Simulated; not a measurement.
Debugging a band structure of PaRh₃, space group Pm-3m (the Python package of the program (0.2.0)).

Script `parh3_bands.py`:
```python
import dft
import numpy as np


def main() -> None:
    xtal = (
        dft.Lattice.of([4.037, 0.0, 0.0], [0.0, 4.037, 0.0], [0.0, 0.0, 4.037])
        .atom("Pa", [0.0, 0.0, 0.0])
        .atom("Rh", [0.0, 0.5, 0.5])
        .atom("Rh", [0.5, 0.0, 0.5])
        .atom("Rh", [0.5, 0.5, 0.0])
    )

    path = [
        ("G", (0.0, 0.0, 0.0)),
        ("X", (0.0, 0.5, 0.0)),
        ("M", (0.5, 0.5, 0.0)),
        ("G", (0.0, 0.0, 0.0)),
        ("R", (0.5, 0.5, 0.5)),
        ("X", (0.0, 0.5, 0.0)),
    ]
    setup = xtal.calculation()
    setup = setup.basis(16 * dft.Ha)
    setup = setup.occupations("fermi_dirac", width=0.15)
    setup = setup.kpoints(0, 4, 4)
    setup = setup.functional(dft.Functional.PBESOL)
    setup = setup.band_structure([point for _, point in path], intervals=4)
    setup = setup.scf(extra_bands=8)
    outcome = setup.run()
    summary = outcome.report

    n_atoms = len(summary["lattice"]["sites"])
    print("F =", round(summary["free_energy_ev"], 4), "eV for", n_atoms, "atoms")
    print("E(sigma -> 0) =", round(summary["energy_sigma0_ev"], 4), "eV, TS =", round(summary["entropy_ts_ev"], 5), "eV")
    print("closed by", summary["closed_by"], "after", summary["n_iterations"], "iterations")

    bands = outcome.band_structure()
    fermi = bands.fermi_energy_ev
    print(f"zero of the bands: {fermi:.3f} eV, the Fermi level found on the SCF mesh")
    for spin, channel in enumerate(bands.channels):
        print("channel", spin, "- computed levels within 4 eV of the Fermi level")
        for i, (label, _) in enumerate(path):
            levels = channel.eigenvalues_ev[i * 4] - fermi
            print(f"  {label:3s}", " ".join(f"{e:7.3f}" for e in levels if abs(e) < 4))


if __name__ == "__main__":
    main()
```

Running `python parh3_bands.py` prints:
```text
Traceback (most recent call last):
  File "parh3_bands.py", line 48, in <module>
    main()
    ~~~~^^
  File "parh3_bands.py", line 29, in main
    outcome = setup.run()
  ...
dft.RefusalError: invalid value for `kpoints.mp_grid.grid`: each dimension must be in 1..=255
```
(Library frames cut from the traceback.)

What is wrong, and how is it mended?

The fault: a mesh division is zero. The correction:

```diff
--- before
+++ after
@@ -24,3 +24,3 @@
     setup = setup.occupations("fermi_dirac", width=0.15)
-    setup = setup.kpoints(0, 4, 4)
+    setup = setup.kpoints(mesh=(5, 5, 5))
     setup = setup.functional(dft.Functional.PBESOL)
```

The mended script runs so:

```console
$ python parh3_bands.py
F = -32486.6783 eV for 4 atoms
E(sigma -> 0) = -32486.5538 eV, TS = 0.249 eV
closed by deck_thresholds after 7 iterations
zero of the bands: 21.256 eV, the Fermi level found on the SCF mesh
channel 0 - computed levels within 4 eV of the Fermi level
  G    -2.302  -2.302  -2.302  -0.585  -0.585   0.135   0.652   0.652   0.652   0.971   0.971   0.971   0.977   0.977   0.977   1.261
  X    -3.812  -3.555  -2.840  -2.840  -2.697  -2.697  -2.034  -1.737  -1.737  -1.253  -0.927  -0.504   0.656   1.669   1.669   1.777   2.003   2.054   2.054   2.068
  M    -3.790  -3.790  -3.643  -3.550  -3.075  -2.887  -2.887  -2.625  -2.180  -2.180  -2.124  -2.030  -1.901  -1.608  -1.608  -1.543  -0.973   1.431   1.431   1.761   1.797   1.797   1.898   2.665
  G    -2.302  -2.302  -2.302  -0.585  -0.585   0.135   0.652   0.652   0.652   0.971   0.971   0.971   0.977   0.977   0.977   1.261
  R    -2.837  -2.837  -2.837  -2.169  -2.169  -2.169  -2.000  -2.000  -0.591   0.262   0.262   0.262   0.885   0.885   0.885   1.345   1.345   1.345   2.615   3.336
  X    -3.812  -3.555  -2.840  -2.840  -2.697  -2.697  -2.034  -1.737  -1.737  -1.253  -0.927  -0.504   0.656   1.669   1.669   1.777   2.003   2.054   2.054   2.068
```

Notes:
- Total energies depend on the potentials; only differences at equal settings carry meaning. A total without «per atom» is that of the cell as typed.
- Open f shells: without a Hubbard U, without spin-orbit coupling, without spin; the state reached hangs on the start and needn't be the lowest.
- The computed bands are complete only to about 1.9 eV above the Fermi level.
- The mesh is modest for a metal, so energies can be off by several to tens of meV an atom and pressures by half a GPa or more; differences at equal mesh fare better.
- The structure is a deposited one; some such entries were measured under pressure or heat, so a shift against it needn't be the functional's error alone.
- Levels are Kohn-Sham eigenvalues on this mesh, without spin-orbit coupling.
- The whole script took 3.2 s on 1 thread of Arm Neoverse V2 (shared host), peak memory 0.39 GiB.
